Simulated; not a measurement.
# SiAs+ (singlet): wave-function methods side by side at distance Si1–As2 = 2.871 Å, cc-pVDZ

Aim: climb from Hartree-Fock through coupled cluster and multireference methods for SiAs+ (singlet) at one geometry and basis, and see what each rung misses.

Program: an electronic-structure code, Gaussian basis. Level of theory: cc-pVDZ, core rule «outside noble gas», up to 19 orbitals frozen. These are calculated values, not measurements.

To be run: UHF; CCSD(T) on RHF; CCSD(T) on UHF; BCCD(T) on RHF; CISD; CCSDT(Q) on RHF; CCSDT(Q) on UHF; CCSDTQ on RHF; CASSCF and MRCISD+Q, 2 electrons in 2 orbitals; CASSCF and NEVPT2, 2 electrons in 2 orbitals; CASSCF and MRCISD+Q, 8 electrons in 8 orbitals; CASSCF and NEVPT2, 8 electrons in 8 orbitals.

26 further runs of the same task are left out: 3 for a known fault of the program, 19 that didn't finish, 4 set aside as unsound or not needed.

### 1 The geometry

The geometry derives from a PBE0/def2-TZVP stationary point (not a proven minimum). One bond is set to the value named and the two fragments are kept rigid. No spin-orbit coupling is included. The filled d shell of As may be among the frozen orbitals whatever the setting's name suggests; the logs give the count.

2 atoms, charge 1, spin multiplicity 1.

Atoms are counted from 1 here; the program's logs count them from 0.

No contacts short enough for the rule that draws bonds.

Coordinates:

```xyz
2
AsSi
Si    0.0000    0.0000    0.0000
As    0.0000    0.0000    2.8710
```

In the tables R marks a restricted determinant and U an unrestricted one; 'pair' is the active space of 2 electrons in 2 orbitals; 'valence' is the active space of 8 electrons in 8 orbitals; energies count from the table's Hartree-Fock row.

### 2 UHF

Contents of in.yaml:

```yaml
crystal:
  periodic: [false, false, false]
  atoms:
    - {symbol: Si, position_ang: [0.000000, 0.000000, 0.000000]}
    - {symbol: As, position_ang: [0.000000, 0.000000, 2.871000]}
basis:
  gaussian: {orbitals: cc-pVDZ}
total_charge: 1
magnetization: {spin_polarized: true, initial_magnetization: 0}
hamiltonian: {xc: hf}
output: {orbitals: {seedname: orbitals}}
```

Started as:

```
> dft run in.yaml --threads 1 --pin off --events-out ev --progress --plain --max-ram 2393MiB
```

Log:

```text
Functional definition: HF
  name "HF"
  cite "Fock, Z. Phys. 61, 126 (1930) doi:10.1007/BF01340294"
  parent pbe
  exchange = exact_x
  correlation = 0
514 factors; integrals over basis functions are off by at most 9.7e-4 eV
mean field evaluation 1: about -68644.2348 eV, gradient 1.1e1 eV
mean field evaluation 2: about -68644.2357 eV, gradient 1.1e1 eV
mean field evaluation 4: about -68645.7348 eV, gradient 1.1e0 eV
mean field evaluation 8: about -68645.8090 eV, gradient 5.1e-2 eV
mean field evaluation 16: about -68645.8844 eV, gradient 5.4e-1 eV
mean field evaluation 32: about -68647.1603 eV, gradient 1.9e-2 eV
mean field evaluation 64: about -68645.6346 eV, gradient 1.1e0 eV
mean field evaluation 96: about -68647.3665 eV, gradient 2.7e-6 eV
mean field evaluation 128: about -68647.1704 eV, gradient 2.1e-1 eV
mean field evaluation 160: about -68645.7416 eV, gradient 1.6e0 eV
mean field evaluation 192: about -68647.0172 eV, gradient 1.8e0 eV
mean field evaluation 224: about -68646.8422 eV, gradient 2.6e0 eV
mean field evaluation 256: about -68646.7983 eV, gradient 1.1e0 eV
mean field evaluation 288: about -68647.0998 eV, gradient 2.2e-1 eV
mean field evaluation 320: about -68645.1096 eV, gradient 2.6e0 eV
mean field evaluation 352: about -68647.1593 eV, gradient 3.1e-2 eV
mean field evaluation 384: about -68647.3665 eV, gradient 2.6e-6 eV
mean field -68647.36650651 eV, -2522.7441882579 hartree, gradient 2.5e-6 eV, S^2 2.002710; 15 other end points of the search recorded, 0 dependent functions left out
reference -68647.36650651 eV, -2522.7441882579 hartree; 23, 23 occupied and 22, 22 virtual orbitals, 514 factors
Total energy: -68647.36650651 eV, -2522.7441882579 hartree
```

Run time: 5.5 s. Hardware: 1 thread of Arm Neoverse V2, shared host.

From the report: ⟨S²⟩ of the determinant 2.003 (pure singlet: 0.00). The determinant is far from a pure spin state, so its energy mixes those of several spin states (harmless only where they are near-degenerate, as at dissociation).

The unrestricted solution breaks the spin symmetry, so the restricted determinant is unstable here.

### 3 CCSD(T) on RHF

Changes to in.yaml since step 2:

```diff
@@ -8,4 +8,3 @@
 total_charge: 1
-magnetization: {spin_polarized: true, initial_magnetization: 0}
-hamiltonian: {xc: hf}
-output: {orbitals: {seedname: orbitals}}
+magnetization: {spin_polarized: false}
+correlation: {method: ccsd_t, electrons: outside_noble_gas}
```

Same command.

Log, cut to the lines that bear on the results:

```text
Functional definition: HF
  name "HF"
  cite "Fock, Z. Phys. 61, 126 (1930) doi:10.1007/BF01340294"
  parent pbe
[...]
514 factors; integrals over basis functions are off by at most 9.7e-4 eV
[...]
mean field -68645.80881617 eV, -2522.6869441937 hartree, gradient 2.4e-6 eV, S^2 0.000000; 5 other end points of the search recorded, 0 dependent functions left out; unrestricted orbitals would lower it
[...]
determinant -68645.80881617 eV, -2522.6869441937 hartree, with singles and doubles -68650.81852709 eV, -2522.8710476743 hartree
determinant -68643.07527297 eV, -2522.5864883341 hartree, with singles and doubles -68648.72623934 eV, -2522.7941575179 hartree
[...]
unrestricted determinant -68647.36650650 eV, -2522.7441882578 hartree, S^2 2.0027
19 core orbitals not correlated: weight in the atoms' cores, before any rotation towards them, 1.000 or more for the frozen orbitals, at most 0.000 for the correlated occupied ones
reference -68645.80881617 eV, -2522.6869441937 hartree; 4, 4 occupied and 22, 22 virtual orbitals, 514 factors
second order -3.79481280 eV of doubles, -0.00000000 eV of singles
cycle   1  -5.00764838 eV  change    2.1e-3 eV  update   5.2e-3
[...]
cycle  12  -5.00884142 eV  change   -1.5e-6 eV  update   2.5e-6
perturbative correction -0.41625058 eV, -0.0152969268 hartree
Total energy: -68651.23390817 eV, -2522.8863126477 hartree
```

Wall time 9.5 s (1 thread of Arm Neoverse V2, shared host).

From the report: correlation -5.4251 eV; T1 0.099; largest double amplitude 0.17.

### 4 CCSD(T) on UHF

Changes to in.yaml since step 3:

```diff
@@ -8,3 +8,3 @@
 total_charge: 1
-magnetization: {spin_polarized: false}
+magnetization: {spin_polarized: true, initial_magnetization: 0}
 correlation: {method: ccsd_t, electrons: outside_noble_gas}
```

Launched as before.

Log, cut to the lines that bear on the results:

```text
Functional definition: HF
  name "HF"
  cite "Fock, Z. Phys. 61, 126 (1930) doi:10.1007/BF01340294"
  parent pbe
[...]
514 factors; integrals over basis functions are off by at most 9.7e-4 eV
[...]
mean field -68647.36650651 eV, -2522.7441882579 hartree, gradient 2.5e-6 eV, S^2 2.002710; 47 other end points of the search recorded, 0 dependent functions left out
determinant -68647.36650651 eV, -2522.7441882579 hartree, with singles and doubles -68650.95347542 eV, -2522.8760069340 hartree
determinant -68647.16029242 eV, -2522.7366100300 hartree, with singles and doubles -68651.40590971 eV, -2522.8926335877 hartree
determinant -68647.15841683 eV, -2522.7365411033 hartree, with singles and doubles -68651.38887245 eV, -2522.8920074797 hartree
determinant -68647.10071843 eV, -2522.7344207261 hartree, with singles and doubles -68651.46154103 eV, -2522.8946780010 hartree
[...]
determinant -68646.83626412 eV, -2522.7247022094 hartree, with singles and doubles -68651.31044013 eV, -2522.8891251451 hartree
determinant -68646.77934387 eV, -2522.7226104288 hartree, with singles and doubles -68651.36937790 eV, -2522.8912910685 hartree
[...]
19 core orbitals not correlated: weight in the atoms' cores, before any rotation towards them, 1.000 or more for the frozen orbitals, at most 0.000 for the correlated occupied ones
reference -68647.09027471 eV, -2522.7340369265 hartree; 4, 4 occupied and 22, 22 virtual orbitals, 514 factors
second order -3.15760142 eV of doubles, -0.00000000 eV of singles
cycle   1  -4.39492543 eV  change   -3.1e-5 eV  update   5.3e-5
[...]
cycle   6  -4.39488151 eV  change    1.3e-6 eV  update   1.3e-6
perturbative correction -0.29679331 eV, -0.0109069528 hartree
WARN: the results are in doubt because among natural orbitals full CI differs from the method by +0.734 eV
Total energy: -68651.78194952 eV, -2522.9064527957 hartree
In doubt: among natural orbitals full CI differs from the method by +0.734 eV
```

Wall time 43 s (1 thread of Arm Neoverse V2, shared host).

From the report: ⟨S²⟩ of the determinant 1.019 (pure singlet: 0.00); correlation -4.6917 eV; T1 0.073; largest double amplitude 0.17. The determinant is far from a pure spin state, so its energy mixes those of several spin states (harmless only where they are near-degenerate, as at dissociation). The program marks this result as in doubt; its last lines say why.

### 5 BCCD(T) on RHF

Changes to in.yaml since step 4:

```diff
@@ -8,3 +8,3 @@
 total_charge: 1
-magnetization: {spin_polarized: true, initial_magnetization: 0}
-correlation: {method: ccsd_t, electrons: outside_noble_gas}
+magnetization: {spin_polarized: false}
+correlation: {method: bccd_t, electrons: outside_noble_gas}
```

The command is unchanged.

Log, cut to the lines that bear on the results:

```text
Functional definition: HF
  name "HF"
  cite "Fock, Z. Phys. 61, 126 (1930) doi:10.1007/BF01340294"
  parent pbe
[...]
514 factors; integrals over basis functions are off by at most 9.7e-4 eV
[...]
mean field -68645.80881617 eV, -2522.6869441937 hartree, gradient 2.4e-6 eV, S^2 0.000000; 5 other end points of the search recorded, 0 dependent functions left out; unrestricted orbitals would lower it
[...]
determinant -68645.80881617 eV, -2522.6869441937 hartree, with singles and doubles -68650.81852709 eV, -2522.8710476743 hartree
determinant -68643.07527297 eV, -2522.5864883341 hartree, with singles and doubles -68648.72623934 eV, -2522.7941575179 hartree
[...]
unrestricted determinant -68647.36650650 eV, -2522.7441882578 hartree, S^2 2.0027
19 core orbitals not correlated: weight in the atoms' cores, before any rotation towards them, 1.000 or more for the frozen orbitals, at most 0.000 for the correlated occupied ones
reference -68645.80881617 eV, -2522.6869441937 hartree; 4, 4 occupied and 22, 22 virtual orbitals, 514 factors
second order -3.79481280 eV of doubles, -0.00000000 eV of singles
cycle   1  -4.90237967 eV  change    1.1e-1 eV  update   9.3e-2
[...]
cycle  16  -4.95323350 eV  change    4.8e-6 eV  update   5.7e-6
perturbative correction -0.43613510 eV, -0.0160276692 hartree
Total energy: -68651.19818477 eV, -2522.8849998368 hartree
```

It took 9.5 s on 1 thread of Arm Neoverse V2, shared host.

From the report: correlation -5.3894 eV; largest double amplitude 0.21.

### 6 CISD

Changes to in.yaml since step 5:

```diff
@@ -8,3 +8,2 @@
 total_charge: 1
-magnetization: {spin_polarized: false}
-correlation: {method: bccd_t, electrons: outside_noble_gas}
+correlation: {active_space: {ras: {orbitals: [4, 0, 22], electrons: 8, max_holes: 2, max_particles: 2}, fixed_orbitals: true}}
```

Launched as before.

Log:

```text
Functional definition: HF
  name "HF"
  cite "Fock, Z. Phys. 61, 126 (1930) doi:10.1007/BF01340294"
  parent pbe
  exchange = exact_x
  correlation = 0
514 factors; integrals over basis functions are off by at most 9.7e-4 eV
mean field evaluation 1: about -68644.2348 eV, gradient 1.5e1 eV
mean field evaluation 2: about -68644.2357 eV, gradient 1.5e1 eV
mean field evaluation 4: about -68645.7348 eV, gradient 1.6e0 eV
mean field evaluation 8: about -68645.8042 eV, gradient 2.7e-1 eV
mean field evaluation 16: about -68624.4931 eV, gradient 3.7e1 eV
mean field evaluation 32: about -68643.0753 eV, gradient 3.3e-2 eV
mean field evaluation 64: about -68645.8053 eV, gradient 4.9e-1 eV
mean field -68645.80881617 eV, -2522.6869441937 hartree, gradient 2.4e-6 eV, S^2 0.000000; 5 other end points of the search recorded, 0 dependent functions left out
reference -68645.80881617 eV, -2522.6869441937 hartree; 23, 23 occupied and 22, 22 virtual orbitals, 514 factors
state -68650.28721492 eV, -2522.8515223123 hartree
Total energy: -68650.28721492 eV, -2522.8515223123 hartree
```

It took 1.6 s on 1 thread of Arm Neoverse V2, shared host.

From the report: 2,923 determinants.

### 7 CCSDT(Q) on RHF

Changes to in.yaml since step 6:

```diff
@@ -8,2 +8,3 @@
 total_charge: 1
-correlation: {active_space: {ras: {orbitals: [4, 0, 22], electrons: 8, max_holes: 2, max_particles: 2}, fixed_orbitals: true}}
+magnetization: {spin_polarized: false}
+correlation: {method: ccsdt_q, electrons: outside_noble_gas}
```

Same command.

Log, cut to the lines that bear on the results:

```text
Functional definition: HF
  name "HF"
  cite "Fock, Z. Phys. 61, 126 (1930) doi:10.1007/BF01340294"
  parent pbe
[...]
849 factors; integrals over basis functions are off by at most 1.3e-7 eV
[...]
mean field -68645.80882585 eV, -2522.6869445498 hartree, gradient 2.7e-6 eV, S^2 0.000000; 5 other end points of the search recorded, 0 dependent functions left out; unrestricted orbitals would lower it
[...]
determinant -68645.80882585 eV, -2522.6869445498 hartree, with singles and doubles -68650.81854499 eV, -2522.8710483324 hartree
determinant -68643.07531163 eV, -2522.5864897547 hartree, with singles and doubles -68648.72629139 eV, -2522.7941594306 hartree
[...]
unrestricted determinant -68647.36652604 eV, -2522.7441889758 hartree, S^2 2.0027
19 core orbitals not correlated: weight in the atoms' cores, before any rotation towards them, 1.000 or more for the frozen orbitals, at most 0.000 for the correlated occupied ones
reference -68645.80882585 eV, -2522.6869445498 hartree; 4, 4 occupied and 22, 22 virtual orbitals, 849 factors
second order -3.79483697 eV of doubles, -0.00000000 eV of singles
cycle   1  -4.39454618 eV  change   -6.0e-1 eV  update   1.7e-1
[...]
cycle  38  -5.50760592 eV  change    5.1e-7 eV  update   4.1e-7
perturbative correction -0.13684892 eV, -0.0050291050 hartree
Total energy: -68651.45328070 eV, -2522.8943744392 hartree
```

Wall time 13 s (1 thread of Arm Neoverse V2, shared host).

From the report: correlation -5.6445 eV; T1 0.114; largest double amplitude 0.40.

### 8 CCSDT(Q) on UHF

Changes to in.yaml since step 7:

```diff
@@ -8,3 +8,3 @@
 total_charge: 1
-magnetization: {spin_polarized: false}
+magnetization: {spin_polarized: true, initial_magnetization: 0}
 correlation: {method: ccsdt_q, electrons: outside_noble_gas}
```

Same command.

Log, cut to the lines that bear on the results:

```text
Functional definition: HF
  name "HF"
  cite "Fock, Z. Phys. 61, 126 (1930) doi:10.1007/BF01340294"
  parent pbe
[...]
849 factors; integrals over basis functions are off by at most 1.3e-7 eV
[...]
mean field -68647.36652605 eV, -2522.7441889759 hartree, gradient 2.0e-6 eV, S^2 2.002710; 47 other end points of the search recorded, 0 dependent functions left out
determinant -68647.36652605 eV, -2522.7441889759 hartree, with singles and doubles -68650.95349865 eV, -2522.8760077878 hartree
determinant -68647.16031546 eV, -2522.7366108766 hartree, with singles and doubles -68651.40593004 eV, -2522.8926343347 hartree
determinant -68647.10073867 eV, -2522.7344214701 hartree, with singles and doubles -68651.46156444 eV, -2522.8946788612 hartree
determinant -68647.09029319 eV, -2522.7340376057 hartree, with singles and doubles -68651.47199732 eV, -2522.8950622624 hartree
[...]
determinant -68646.83627852 eV, -2522.7247027388 hartree, with singles and doubles -68651.31046639 eV, -2522.8891261101 hartree
determinant -68646.77936311 eV, -2522.7226111360 hartree, with singles and doubles -68651.36940312 eV, -2522.8912919951 hartree
19 core orbitals not correlated: weight in the atoms' cores, before any rotation towards them, 1.000 or more for the frozen orbitals, at most 0.000 for the correlated occupied ones
reference -68647.09029322 eV, -2522.7340376069 hartree; 4, 4 occupied and 22, 22 virtual orbitals, 849 factors
second order -3.15762764 eV of doubles, -0.00000000 eV of singles
cycle   1  -3.81773222 eV  change   -6.6e-1 eV  update   1.2e-1
[...]
cycle  30  -4.93574247 eV  change   -2.9e-7 eV  update   7.8e-7
perturbative correction -0.09946247 eV, -0.0036551783 hartree
WARN: the results are in doubt because among natural orbitals full CI differs from the method by +0.830 eV
Total energy: -68652.12549816 eV, -2522.9190779753 hartree
In doubt: among natural orbitals full CI differs from the method by +0.830 eV
```

Wall time 69 s (1 thread of Arm Neoverse V2, shared host).

From the report: ⟨S²⟩ of the determinant 1.019 (pure singlet: 0.00); correlation -5.0352 eV; T1 0.072; largest double amplitude 0.45. The determinant is far from a pure spin state, so its energy mixes those of several spin states (harmless only where they are near-degenerate, as at dissociation). Mind the lines of doubt at the end of the log.

### 9 CCSDTQ on RHF

Changes to in.yaml since step 8:

```diff
@@ -8,3 +8,3 @@
 total_charge: 1
-magnetization: {spin_polarized: true, initial_magnetization: 0}
-correlation: {method: ccsdt_q, electrons: outside_noble_gas}
+magnetization: {spin_polarized: false}
+correlation: {method: ccsdtq, electrons: outside_noble_gas}
```

The command is unchanged.

Log, cut to the lines that bear on the results:

```text
Functional definition: HF
  name "HF"
  cite "Fock, Z. Phys. 61, 126 (1930) doi:10.1007/BF01340294"
  parent pbe
[...]
849 factors; integrals over basis functions are off by at most 1.3e-7 eV
[...]
mean field -68645.80882585 eV, -2522.6869445498 hartree, gradient 2.7e-6 eV, S^2 0.000000; 5 other end points of the search recorded, 0 dependent functions left out; unrestricted orbitals would lower it
[...]
determinant -68645.80882585 eV, -2522.6869445498 hartree, with singles and doubles -68650.81854499 eV, -2522.8710483324 hartree
determinant -68643.07531163 eV, -2522.5864897547 hartree, with singles and doubles -68648.72629139 eV, -2522.7941594306 hartree
[...]
unrestricted determinant -68647.36652604 eV, -2522.7441889758 hartree, S^2 2.0027
19 core orbitals not correlated: weight in the atoms' cores, before any rotation towards them, 1.000 or more for the frozen orbitals, at most 0.000 for the correlated occupied ones
reference -68645.80882585 eV, -2522.6869445498 hartree; 4, 4 occupied and 22, 22 virtual orbitals, 849 factors
second order -3.79483697 eV of doubles, -0.00000000 eV of singles
cycle   1  -4.39454618 eV  change   -6.0e-1 eV  update   1.7e-1
[...]
cycle  50  -5.62638140 eV  change   -6.1e-8 eV  update   2.7e-7
WARN: these amplitudes may be one of several solutions (largest doubles amplitude 0.85, level shift 0.00 eV)
Total energy: -68651.43520726 eV, -2522.8937102525 hartree
```

It took 59 s on 1 thread of Arm Neoverse V2, shared host; peak memory 0.26 GiB.

From the report: correlation -5.6264 eV; T1 0.102; largest double amplitude 0.85. The report flags that the cluster equations may have other roots.

### 10 CASSCF and MRCISD+Q, 2 electrons in 2 orbitals

Changes to in.yaml since step 9:

```diff
@@ -8,3 +8,2 @@
 total_charge: 1
-magnetization: {spin_polarized: false}
-correlation: {method: ccsdtq, electrons: outside_noble_gas}
+correlation: {method: fic_mrcisd_q, electrons: outside_noble_gas, active_space: {window: {electrons: 2, orbitals: 2}}}
```

The command is unchanged.

Log, cut to the lines that bear on the results:

```text
Functional definition: HF
  name "HF"
  cite "Fock, Z. Phys. 61, 126 (1930) doi:10.1007/BF01340294"
  parent pbe
[...]
514 factors; integrals over basis functions are off by at most 9.7e-4 eV
[...]
mean field -68645.80881617 eV, -2522.6869441937 hartree, gradient 2.4e-6 eV, S^2 0.000000; 5 other end points of the search recorded, 0 dependent functions left out; unrestricted orbitals would lower it
reference -68645.80881617 eV, -2522.6869441937 hartree; 23, 23 occupied and 22, 22 virtual orbitals, 514 factors
state -68646.66158846 eV, -2522.7182829975 hartree
contracted CI cycle   1: correlation 0.00000000 eV, 0.0000000000 hartree, residual 1.20e1 eV
contracted CI cycle   2: correlation -3.80001827 eV, -0.1396480958 hartree, residual 2.21e0 eV
contracted CI cycle   3: correlation -3.95267743 eV, -0.1452582164 hartree, residual 7.55e-1 eV
contracted CI cycle   4: correlation -3.97011558 eV, -0.1458990564 hartree, residual 2.46e-1 eV
[...]
contracted CI cycle  11: correlation -4.09941818 eV, -0.1506508393 hartree, residual 3.53e-3 eV
contracted CI cycle  12: correlation -4.09941878 eV, -0.1506508613 hartree, residual 2.11e-3 eV
contracted CI cycle  13: correlation -4.09941896 eV, -0.1506508680 hartree, residual 1.10e-3 eV
contracted CI cycle  14: correlation -4.09941901 eV, -0.1506508698 hartree, residual 5.50e-4 eV
contracted CI cycle  15: correlation -4.09941902 eV, -0.1506508702 hartree, residual 2.86e-4 eV
state -68646.28914666 eV, -2522.7045960138 hartree; corrected -68651.20309283 eV, -2522.8851802049 hartree
state -68646.31623494 eV, -2522.7055914896 hartree; corrected -68651.33337154 eV, -2522.8899678589 hartree
the orbitals are reached from a further start. From the first start the search ends at -68646.66157235 eV, -2522.7182824056 hartree
WARN: the results are in doubt because another end's mean lies 0.345 eV lower, and its corrected mean 0.149 eV higher
Total energy: -68651.33337154 eV, -2522.8899678589 hartree
In doubt: another end's mean lies 0.345 eV lower, and its corrected mean 0.149 eV higher
```

Run time: 5.5 s. Hardware: 1 thread of Arm Neoverse V2, shared host.

From the report: 2 determinants; active occupations 1.00, 1.00. The program marks this result as in doubt; its last lines say why.

(Continued in part 2 of 2.)
